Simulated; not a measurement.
# Al2O3: interstitial Li, part 2 of 3

Aim: put interstitial Li into a supercell of Al2O3, relax it, and see where its spin, its levels and any extra charge sit.

DFT PBE, scalar-relativistic, plane waves, PAW. The steps go on from the part before.

### 4 The neutral defect

input.yaml reads:

```yaml
crystal:
  lattice:
    - [-4.7605, -2.748476, 4.331867]
    - [4.7605, -2.748476, 4.331867]
    - [0.0, 5.496952, 4.331867]
  atoms:
    - { symbol: Al, position: [0.3539014401, 0.3528468302, 0.3526143651] }
    - { symbol: Al, position: [0.8522275647, 0.8537188369, 0.3534202708] }
    - { symbol: Al, position: [0.8530316025, 0.3520418174, 0.8542859428] }
    - { symbol: Al, position: [0.3351222576, 0.8349388082, 0.8355014589], spin: 0.2 }
    - { symbol: Al, position: [0.1475748914, 0.1479212785, 0.1497880073] }
    - { symbol: Al, position: [0.6494054504, 0.6473907426, 0.1484908055] }
    - { symbol: Al, position: [0.6480998223, 0.1492170031, 0.6479629901] }
    - { symbol: Al, position: [0.139099102, 0.6389127658, 0.6394882129] }
    - { symbol: Al, position: [0.6657075772, 0.165524156, 0.1660876563], spin: 0.2 }
    - { symbol: Al, position: [0.1477956898, 0.6484127084, 0.1473085925] }
    - { symbol: Al, position: [0.1485948768, 0.1467353967, 0.6481774454] }
    - { symbol: Al, position: [0.6469228048, 0.6476062618, 0.6489842892] }
    - { symbol: Al, position: [0.8617245241, 0.3615398714, 0.3621139576] }
    - { symbol: Al, position: [0.352719124, 0.8512360071, 0.3536391412] }
    - { symbol: Al, position: [0.3514212171, 0.3530631108, 0.8531080367] }
    - { symbol: Al, position: [0.8532476, 0.8525386527, 0.8518091752] }
    - { symbol: O, position: [0.1025900429, 0.4032102372, 0.2505056431] }
    - { symbol: O, position: [0.5962060048, 0.9116476686, 0.2469604115], spin: 0.2 }
    - { symbol: O, position: [0.5962271276, 0.4027304599, 0.753451653] }
    - { symbol: O, position: [0.0936107026, 0.9008816243, 0.743196028] }
    - { symbol: O, position: [0.2530668753, 0.0960425102, 0.4033018023] }
    - { symbol: O, position: [0.7501208727, 0.6024055045, 0.4037809049] }
    - { symbol: O, position: [0.7465701795, 0.0960224171, 0.9122149525], spin: 0.2 }
    - { symbol: O, position: [0.2428185417, 0.5934274968, 0.9014567861] }
    - { symbol: O, position: [0.4118282373, 0.246388189, 0.0965934548], spin: 0.2 }
    - { symbol: O, position: [0.9029173551, 0.7528831281, 0.0966162353] }
    - { symbol: O, position: [0.9033927932, 0.2499348206, 0.6029779231] }
    - { symbol: O, position: [0.4010701541, 0.7426259758, 0.5939988275] }
    - { symbol: O, position: [0.9072137238, 0.0995724071, 0.2584008218] }
    - { symbol: O, position: [0.4045983235, 0.5977250386, 0.2481467441] }
    - { symbol: O, position: [0.4046185621, 0.0888108642, 0.7546419145], spin: 0.2 }
    - { symbol: O, position: [0.8982339776, 0.5972468451, 0.7510940127] }
    - { symbol: O, position: [0.7580125982, 0.4070295036, 0.1001406456] }
    - { symbol: O, position: [0.2542568511, 0.9044352326, 0.0893784634], spin: 0.2 }
    - { symbol: O, position: [0.2507036252, 0.3980476823, 0.5978174657] }
    - { symbol: O, position: [0.7477578874, 0.904412168, 0.5982954969] }
    - { symbol: O, position: [0.5997556383, 0.2578291717, 0.4075991564] }
    - { symbol: O, position: [0.0974323342, 0.7505221429, 0.3986213848] }
    - { symbol: O, position: [0.0979090383, 0.2475724515, 0.9049814454] }
    - { symbol: O, position: [0.5889991333, 0.7540701782, 0.905008815], spin: 0.2 }
    - { symbol: Li, position: [0.5004020965, 0.00021139, 0.0008289977], spin: 0.2 }
magnetization:
  spin_polarized: true
basis:
  ecutwfc: 420
  fft_grid_basis: typed
kpoints:
  mp_grid: { grid: [3, 3, 3] }
hamiltonian:
  xc: pbe
  pseudopotentials: { kind: paw }
scf:
  occupations: { method: gaussian, width: 0.05 }
output:
  forces: true
  stress: false
  eigenvalues: true
  bader: true
  write_density: true
  volumetric_format: npy
  populations: true
```

Command:

```sh
dft run input.yaml --threads 4 --pin off --max-ram 10240MiB --backend cpu --events-out ev --progress --plain --runs-dir out
```

Standard output:

```text
Warning: RAYON_NUM_THREADS=4 ignored (pool sized by the plan → 4); use --threads N
[... 10 set-up lines as earlier in the session ...]
Crystal: 41 atoms, lattice volume = 340.072 Å³
Basis set: ecut = 420 eV, 6681 PW (Γ), exchange–correlation on 96×96×96 points (8 copies of the dense FFT grid, shifted against one another)
Bands: 140, of which v1, the nominal top of the filled ones, is band 98 counted from 1 (97 counted from 0)
[... 2 set-up lines as earlier in the session ...]
Magnetic group: BNS 1.1 (UNI 1), of the structure as read, at distance tolerance 7.0e-5 Å
k-points: 14 of 27 (time reversal used)
[... 7 set-up lines as earlier in the session ...]
Initial density: superposition of atomic densities (chi_scale 0.1, normalization cell, long waves kept (reshape's long-wave potential 0.12 eV rms))
Starting moments: Σ|m| = 1.8 μB on 9 of 41 sites
[... 2 set-up lines as earlier in the session ...]
SCF iter   1: F=—  HF=-22494.331400 eV  |F-HF|=—  |Δ(HF+E_count)|=         —  Δρ=6.78e-2 (↑6.07e-2 ↓6.78e-2)  dr2=5.42e1  dr2_m=2.68e-1  M=0.072 μB ∫|m|=0.200 μB  β_m=0.30  ethr=3.10e-3  ⟨swp⟩=7.0  Hψ=19146  notcnv=0  defer=395
preconditioner: auto → Resta (q_TF=auto, 2.487 Å⁻¹)  ε∞=3.3  [insulator: Δε(μ)=0.073 eV  Ē_g=18.563 eV  σ=0.050 eV  W_gap=0.67  n_scr=86 (ndim 8)  ℏωp=28.0 eV  f_vac=0.000  D(μ)=3.01/eV (n_scr^D=12)  ε∞_Penn≈3.3]
spin=Collinear: Resta preconditioning applied to the charge; magnetization (m = ρ↑ − ρ↓) channel mixes plain (no charge-response kernel on spin).
SCF iter   2: F=—  HF=-22482.074415 eV  |F-HF|=—  |Δ(HF+E_count)|=    1.23e1  Δρ=3.31e-2 (↑2.87e-2 ↓3.31e-2)  dr2=1.36e1  dr2_m=1.39e-1  M=0.040 μB ∫|m|=0.160 μB  β_m=0.30  ethr=3.10e-3  ⟨swp⟩=2.0  Hψ=7234  notcnv=0  defer=1014
SCF iter   3: F=—  HF=-22478.732079 eV  |F-HF|=—  |Δ(HF+E_count)|=    3.34e0  Δρ=1.69e-2 (↑1.69e-2 ↓1.64e-2)  dr2=1.75e0  dr2_m=7.30e-2  M=0.027 μB ∫|m|=0.129 μB  β_m=0.30  ethr=3.10e-3  ⟨swp⟩=3.3  Hψ=5870  notcnv=0  defer=1012
SCF iter   4: F=—  HF=-22478.513198 eV  |F-HF|=—  |Δ(HF+E_count)|=   2.19e-1  Δρ=4.64e-3 (↑4.64e-3 ↓3.72e-3)  dr2=4.70e-2  dr2_m=3.81e-2  M=0.019 μB ∫|m|=0.102 μB  β_m=0.30  ethr=8.99e-4  ⟨swp⟩=3.3  Hψ=6646  notcnv=0  defer=1026
SCF iter   5: F=—  HF=-22478.524791 eV  |F-HF|=—  |Δ(HF+E_count)|=   1.16e-2  Δρ=2.85e-3 (↑2.85e-3 ↓2.79e-3)  dr2=1.49e-2  dr2_m=2.02e-2  M=0.014 μB ∫|m|=0.080 μB  β_m=0.30  ethr=2.41e-5  ⟨swp⟩=2.5  Hψ=5204  notcnv=0  defer=1026
SCF iter   6: F=—  HF=-22478.533691 eV  |F-HF|=—  |Δ(HF+E_count)|=   8.90e-3  Δρ=1.91e-3 (↑1.87e-3 ↓1.91e-3)  dr2=6.10e-4  dr2_m=1.08e-2  M=0.011 μB ∫|m|=0.063 μB  β_m=0.30  ethr=7.65e-6  ⟨swp⟩=2.0  Hψ=5352  notcnv=0  defer=1026
SCF iter   7: F=—  HF=-22478.536525 eV  |F-HF|=—  |Δ(HF+E_count)|=   2.83e-3  Δρ=1.38e-3 (↑1.37e-3 ↓1.38e-3)  dr2=2.21e-4  dr2_m=5.85e-3  M=0.008 μB ∫|m|=0.049 μB  β_m=0.30  ethr=3.13e-7  ⟨swp⟩=2.0  Hψ=5617  notcnv=0  defer=1026
Mixer restart at iter 7: flushing history
spin-set hold released at iteration 7 (site moments contracting): the magnetisation degrees of freedom join the quasi-Newton model from the next iteration; the mixer history was flushed
SCF iter   8: F=—  HF=-22478.537803 eV  |F-HF|=—  |Δ(HF+E_count)|=   1.28e-3  Δρ=1.02e-3 (↑1.01e-3 ↓1.02e-3)  dr2=1.24e-4  dr2_m=3.18e-3  M=0.006 μB ∫|m|=0.038 μB  β_m=0.65  ethr=1.14e-7  ⟨swp⟩=2.1  Hψ=5599  notcnv=0  defer=1026
SCF iter   9: F=—  HF=-22478.539350 eV  |F-HF|=—  |Δ(HF+E_count)|=   1.55e-3  Δρ=6.50e-5 (↑6.50e-5 ↓6.03e-5)  dr2=4.30e-6  dr2_m=1.15e-5  M=-0.000 μB ∫|m|=0.005 μB  β_m=0.82  ethr=6.38e-8  ⟨swp⟩=3.7  Hψ=7552  notcnv=0  defer=1026
SCF iter  10: F=—  HF=-22478.540121 eV  |F-HF|=—  |Δ(HF+E_count)|=   7.71e-4  Δρ=2.04e-5 (↑1.76e-5 ↓2.04e-5)  dr2=7.66e-7  dr2_m=9.74e-7  M=-0.000 μB ∫|m|=0.002 μB  β_m=0.91  ethr=2.21e-9  ⟨swp⟩=2.0  Hψ=6658  notcnv=0  defer=1026
SCF iter  11: F=—  HF=-22478.540122 eV  |F-HF|=—  |Δ(HF+E_count)|=   1.59e-6  Δρ=7.89e-6 (↑7.89e-6 ↓7.47e-6)  dr2=5.74e-7  dr2_m=1.18e-9  M=-0.000 μB ∫|m|=0.000 μB  β_m=0.72  ethr=3.93e-10  ⟨swp⟩=2.8  Hψ=6994  notcnv=0  defer=1026
SCF iter  12: F=—  HF=-22478.540122 eV  |F-HF|=—  |Δ(HF+E_count)|=   1.43e-7  Δρ=1.11e-6 (↑1.09e-6 ↓1.11e-6)  dr2=1.36e-8  dr2_m=1.20e-9  M=-0.000 μB ∫|m|=0.000 μB  β_m=0.86  ethr=5.13e-11  ⟨swp⟩=15.8  Hψ=26761  notcnv=0
SCF iter  13: F=-22478.540122 eV  HF=-22478.540122 eV  |F-HF|=4.80e-10  |Δ(HF+E_count)|=   1.14e-8  Δρ=2.93e-7 (↑2.93e-7 ↓2.53e-7)  dr2=8.25e-10  dr2_m=7.68e-11  M=-0.000 μB ∫|m|=0.000 μB  ethr=7.00e-12  ⟨swp⟩=3.0  Hψ=7828  notcnv=0
SCF 1 converged in 13 iterations: F = -22478.540122 eV  dr2 = 8.25e-10
WARN: the starting moments were not kept: the SCF closed with an absolute magnetisation of 1.3e-5 μB, where they sum to 1.8 μB in size (9 sites). That is at most 0.1 of that sum. Measured as dr2_m measures the in/out step, that magnetisation stands 1.2e-11 eV from none, at or under the dr2_threshold of 1.0e-7 eV: it is no larger than a step whose dr2_m would equal this threshold. The system may hold no moment; this SCF shows only that its start led to no more than that. To try another start: raise the starting moments (crystal.atoms[].spin, magnetization.per_species, magnetization.initial_magnetization, or on a non-collinear deck that types none of these the spinor_matrix: blocks that start its atoms; where the total moment is fixed, keep their sum and leave initial_magnetization as it is; typed ones take the place of any that the run laid by itself, positive ones on a crystal's lanthanoids without a Hubbard term where scf.initial_density.shell_occupations: [] is typed) or, if the notice of its spin-set hold's release reads "site moments contracting" or "site moments show no strong build", lengthen the hold (scf.mixing.spin_hold: { on: { confirm: 4 } }). Each may lead to a state that holds a moment. A second SCF, from the converged charge density, with the starting moments and any scf.initial_density.shell_occupations laid on it anew, would have followed, and was not run: the deck does not ask for one (magnetization.retry_lost_moments is false, the default). To let it run, set magnetization.retry_lost_moments: true and run the deck again, where that key's refused combinations let it; where memory then withholds it, that run's warning says so.
SCF converged after 13 iterations
Magnetization: -0.0000 μB (97.5000 up, 97.5000 down)
Absolute magnetization: 0.0000 μB (∫|ρ↑−ρ↓|, with the PAW one-centre terms)
Spin contamination: 0.0000 ħ² per cell (⟨S²⟩ above its minimum at these occupations)
Per-site moments (μB) at R_I (Å): [(3.01364719349995e-8, 0.7638035634807736), (3.013033813494801e-8, 0.7638071044781749), (3.009374761525326e-8, 0.7638043202503324), (-1.800909401439609e-7, 0.7705308745880219), (5.4777488357309955e-8, 0.7581265813067949), (5.489588573325232e-8, 0.75812216047947), (5.4923171521810054e-8, 0.7581298790224689), (1.6011264595291082e-9, 0.7583315694498631), (-1.8079261975593785e-7, 0.7705287280956096), (3.02874293940636e-8, 0.7638041476301716), (3.028123433973328e-8, 0.7638015039920498), (3.031385158210614e-8, 0.7638044764703384), (1.510879184806752e-9, 0.758329148782088), (5.4751264433037326e-8, 0.7581214584709769), (5.466531297834621e-8, 0.7581251383089147), (5.4672108163624084e-8, 0.7581281434580149), (-2.4552555752705868e-8, 0.7583375996129483), (-6.610931283358616e-7, 0.7728820136930051), (1.3373576880584741e-8, 0.7625165222432688), (1.850625375257256e-7, 0.7581281434580149), (1.3115259480109471e-8, 0.7625114666831257), (-2.5321268393658488e-8, 0.7583313219312459), (-6.617962974477667e-7, 0.7728682729819757), (1.8662707011217602e-7, 0.7581251383089147), (-6.624726497452167e-7, 0.7728712444039338), (1.3645070259715894e-8, 0.7625204145363301), (-2.570961162341249e-8, 0.758329148782088), (1.8477730883217008e-7, 0.7581214584709769), (1.8719559324307755e-7, 0.7581265813067949), (1.3485561824302924e-8, 0.7625182616606602), (-6.639801774872256e-7, 0.7728634355812983), (-2.525057636694081e-8, 0.7583315694498631), (1.8762884477439197e-7, 0.75812216047947), (-6.640271922386296e-7, 0.7728811583895399), (-2.5331320270498294e-8, 0.7583329090266615), (1.3227748243095961e-8, 0.7625152048912233), (1.8783307423848802e-7, 0.7581298790224689), (-2.5447721750700712e-8, 0.7583400195623199), (1.3541981553055056e-8, 0.7625128270077928), (-6.641134420605091e-7, 0.7728659250912753), (2.9121179406783325e-8, 0.7990187850352121)]
Free energy (F): -22478.540122 eV
Harris-Foulkes:  -22478.540122 eV  (|F-HF|=4.80e-10)
Internal energy: -22478.537647 eV  (E = F + TS)
E sigma→0 (E₀):  -22478.538885 eV
Entropy (-TS):   -0.002475 eV (-0.060 meV/atom)
Fermi energy:    15.467965 eV
--- Per-component energies (eV) ---
  E_band       = 238.847412
  E_kinetic    = 4779.594501
  E_local      = -7951.810998  (includes V_loc(G=0)·N_el)
  E_nonlocal   = 1268.658326
  E_hartree    = 2952.369319
  E_xc         = -2473.927091
  E_vxc        = -2813.791645  (∫ρ·V_xc dr)
  E_paw        = -11310.183129  (= ΣΔE_a)
  E_vpaw       = -948.600652  (= ΣTr[D̂ρ^β])
  E_aug_tail   = 0.060500  (compensation charges beyond the density's cutoff)
  E_ewald      = -9743.299075
  E_smearing   = -0.002475  (= −TS)
  E_closure    = 0.000000  (closes the sum)
  Σ components = -22478.540122   (vs F -22478.540122, Δ=0.00e0)
--- Forces (eV/Å), atoms counted from 1 ---
  atom   1  Al     0.00068472    -0.00004972     0.00047686
  atom   2  Al    -0.00051808     0.00047056     0.00030072
  atom   3  Al    -0.00025922    -0.00058799     0.00056536
  atom   4  Al    -0.00015351     0.00035742     0.00044549
  atom   5  Al     0.00131410     0.00062863     0.00002120
  atom   6  Al    -0.00115409     0.00119348     0.00011079
  atom   7  Al    -0.00038688    -0.00159164     0.00015332
  atom   8  Al     0.00007796    -0.00007342     0.00015135
  atom   9  Al     0.00004906     0.00032087    -0.00042563
  atom  10  Al     0.00050402     0.00064259    -0.00039186
  atom  11  Al     0.00046548    -0.00065307    -0.00011870
  atom  12  Al    -0.00075353    -0.00013180    -0.00022293
  atom  13  Al     0.00000313    -0.00017733    -0.00017195
  atom  14  Al     0.00017795     0.00127454    -0.00003500
  atom  15  Al     0.00106259    -0.00109162    -0.00007635
  atom  16  Al    -0.00163084    -0.00036251    -0.00011994
  atom  17  O     -0.00096703    -0.00172071    -0.00049017
  atom  18  O      0.00109521    -0.00053000    -0.00063113
  atom  19  O      0.00066056    -0.00003771    -0.00014916
  atom  20  O      0.00155761    -0.00012640     0.00063323
  atom  21  O     -0.00013693     0.00061621    -0.00019138
  atom  22  O      0.00209924     0.00007931    -0.00041233
  atom  23  O     -0.00000310     0.00163601    -0.00058038
  atom  24  O     -0.00050531     0.00138101     0.00009871
  atom  25  O     -0.00136312    -0.00073503    -0.00060740
  atom  26  O     -0.00037769    -0.00061303    -0.00023570
  atom  27  O     -0.00113611     0.00169553    -0.00053994
  atom  28  O     -0.00090102    -0.00130889     0.00042691
  atom  29  O     -0.00152753     0.00000550    -0.00043558
  atom  30  O     -0.00060887     0.00008395     0.00016797
  atom  31  O     -0.00128015     0.00078954     0.00051221
  atom  32  O      0.00082461     0.00178043     0.00034220
  atom  33  O      0.00057909    -0.00146991    -0.00033577
  atom  34  O      0.00026896    -0.00096232     0.00052271
  atom  35  O     -0.00196753    -0.00012189     0.00056553
  atom  36  O      0.00029795    -0.00045969     0.00023786
  atom  37  O      0.00080610     0.00129524    -0.00037536
  atom  38  O      0.00103240    -0.00164710     0.00037781
  atom  39  O      0.00051523     0.00060687     0.00026429
  atom  40  O      0.00142409     0.00058362     0.00023078
  atom  41  Li     0.00013245    -0.00099456    -0.00006868
  max |Σ_I F_I| component: 1.01e-5 eV/Å
--- Band table (eV; the first three rows and the last of 28) ---
  k-point 0 ↑: bands = ["-34.7957", "-11.3206", "-10.2795", "-10.1119", "-10.1119", "-9.5447", "-9.5034", "-9.5034", "-9.3763", "-9.2158", "-9.2158", "-9.1733", "-9.1733", "-9.0728", "-8.9488", "-8.8828", "-8.8687", "-8.8687", "-8.7022", "-8.7022", "-8.4087", "-8.4087", "-8.4079", "-8.4079", "-8.2812", "1.0066", "1.6743", "1.7767", "1.7767", "1.9622", "2.1911", "2.2073", "2.2073", "2.3690", "2.3690", "2.9736", "3.2127", "3.2127", "3.2538", "3.2814", "3.2814", "3.4713", "3.5043", "3.5043", "3.6469", "3.6470", "3.6924", "3.9451", "3.9451", "4.0836", "4.0941", "4.0941", "4.2084", "4.5300", "4.6342", "4.7036", "4.7036", "4.8511", "5.3366", "5.4060", "5.4060", "5.5347", "5.5582", "5.5582", "5.9936", "5.9936", "6.1531", "6.2257", "6.2257", "6.3831", "6.4641", "6.4641", "6.4774", "6.4774", "6.5536", "6.5689", "6.5689", "6.6454", "6.6454", "6.6474", "6.7333", "6.8817", "6.8817", "6.9110", "6.9110", "7.0874", "7.1237", "7.1654", "7.1654", "7.3654", "7.3654", "7.6331", "7.6401", "7.6401", "7.8362", "7.8362", "7.9065", "14.0983", "16.7858", "17.1644", "17.4583", "17.4747", "17.4747", "17.5594", "17.5594", "17.8039", "17.8039", "18.0293", "18.1076", "18.1754", "18.1754", "18.5687", "18.7374", "18.9118", "18.9118", "19.1652", "19.1906", "19.1906", "19.2391", "19.2391", "19.4892", "19.4892", "19.5221", "19.8674", "20.0855", "20.0855", "20.2677", "20.6506", "20.6506", "20.6981", "20.6984", "20.6984", "20.9228", "20.9375", "20.9845", "20.9845", "21.2087", "21.2088", "21.3847", "21.4138"]
[... 3 lines left out ...]
--- Löwdin populations: 41 sites ---
  site symbol       q [e]    m [muB]
     0     Al      1.7256     0.0000
     1     Al      1.7256     0.0000
     2     Al      1.7256     0.0000
     3     Al      1.8033    -0.0000
     4     Al      1.7412     0.0000
     5     Al      1.7412     0.0000
     6     Al      1.7412     0.0000
     7     Al      1.7280    -0.0000
     8     Al      1.8033    -0.0000
     9     Al      1.7256     0.0000
    10     Al      1.7256     0.0000
    11     Al      1.7256     0.0000
    12     Al      1.7280    -0.0000
    13     Al      1.7412     0.0000
    14     Al      1.7412     0.0000
    15     Al      1.7412     0.0000
    16      O      6.8046    -0.0000
    17      O      6.8239    -0.0000
    18      O      6.8031     0.0000
    19      O      6.8055     0.0000
    20      O      6.8031     0.0000
    21      O      6.8046    -0.0000
    22      O      6.8238    -0.0000
    23      O      6.8055     0.0000
    24      O      6.8238    -0.0000
    25      O      6.8031     0.0000
    26      O      6.8046    -0.0000
    27      O      6.8055     0.0000
    28      O      6.8055     0.0000
    29      O      6.8031     0.0000
    30      O      6.8238    -0.0000
    31      O      6.8046    -0.0000
    32      O      6.8055     0.0000
    33      O      6.8239    -0.0000
    34      O      6.8046    -0.0000
    35      O      6.8031     0.0000
    36      O      6.8055     0.0000
    37      O      6.8046    -0.0000
    38      O      6.8031     0.0000
    39      O      6.8238    -0.0000
    40     Li      2.1511     0.0000
  spilling = 0.008016 (of n_electrons = 195.000000)
--- Bader charges: 41 sites ---
  site symbol  charge [e]  shift [e]    m [muB]
     0     Al      2.5388     0.0019     0.0000
     1     Al      2.5388     0.0019     0.0000
     2     Al      2.5388     0.0019     0.0000
     3     Al      2.5321     0.0021     0.0000
     4     Al      2.5351     0.0020     0.0000
     5     Al      2.5351     0.0020     0.0000
     6     Al      2.5351     0.0020     0.0000
     7     Al      2.5273     0.0020     0.0000
     8     Al      2.5321     0.0021     0.0000
     9     Al      2.5388     0.0019     0.0000
    10     Al      2.5388     0.0019     0.0000
    11     Al      2.5388     0.0019     0.0000
    12     Al      2.5273     0.0020     0.0000
    13     Al      2.5351     0.0020     0.0000
    14     Al      2.5351     0.0020     0.0000
    15     Al      2.5351     0.0020     0.0000
    16      O     -1.7292     0.0014     0.0000
    17      O     -1.7251     0.0009     0.0000
    18      O     -1.7207     0.0013     0.0000
    19      O     -1.7271     0.0014     0.0000
    20      O     -1.7207     0.0013     0.0000
    21      O     -1.7292     0.0014     0.0000
    22      O     -1.7251     0.0009     0.0000
    23      O     -1.7271     0.0014     0.0000
    24      O     -1.7251     0.0009     0.0000
    25      O     -1.7207     0.0013     0.0000
    26      O     -1.7292     0.0014     0.0000
    27      O     -1.7271     0.0014     0.0000
    28      O     -1.7271     0.0014     0.0000
    29      O     -1.7207     0.0013     0.0000
    30      O     -1.7251     0.0009     0.0000
    31      O     -1.7292     0.0014     0.0000
    32      O     -1.7271     0.0014     0.0000
    33      O     -1.7251     0.0008     0.0000
    34      O     -1.7292     0.0014     0.0000
    35      O     -1.7207     0.0013     0.0000
    36      O     -1.7271     0.0014     0.0000
    37      O     -1.7292     0.0014     0.0000
    38      O     -1.7207     0.0013     0.0000
    39      O     -1.7251     0.0009     0.0000
    40     Li      0.8507     0.0017     0.0000
  estimated error of the sums over rays = 3.9e-4 e
```

It took 2.7 min on 4 threads of Arm Neoverse V2, shared host; peak memory 1.8 GiB.

Density of the defect cell less that of the perfect one in a lattice plane of the grid's cell (edges 7.00 and 7.00 Å, at 0.000 of the third edge), which holds Li.

Ten even steps from ' ' (-0.19 e/Å³) to '@' (9.54 e/Å³):
```
                      ..--::                    
                                                
                                                
                                                
                                                
                                                
                                                
                                                
                                                
                                                
                                                
                                                
                                                
                                                
                                                
                                                
                                                
                                                
                      ::==..                    
                      ++@@++                    
```
Columns run along the first of these edges and rows up along the second, over one cell in 24 and 20 even steps from the bottom left corner. Atoms in the plane (fractional): Li at (0.50, 0.00).

(Part 2 of 3 ends here.)
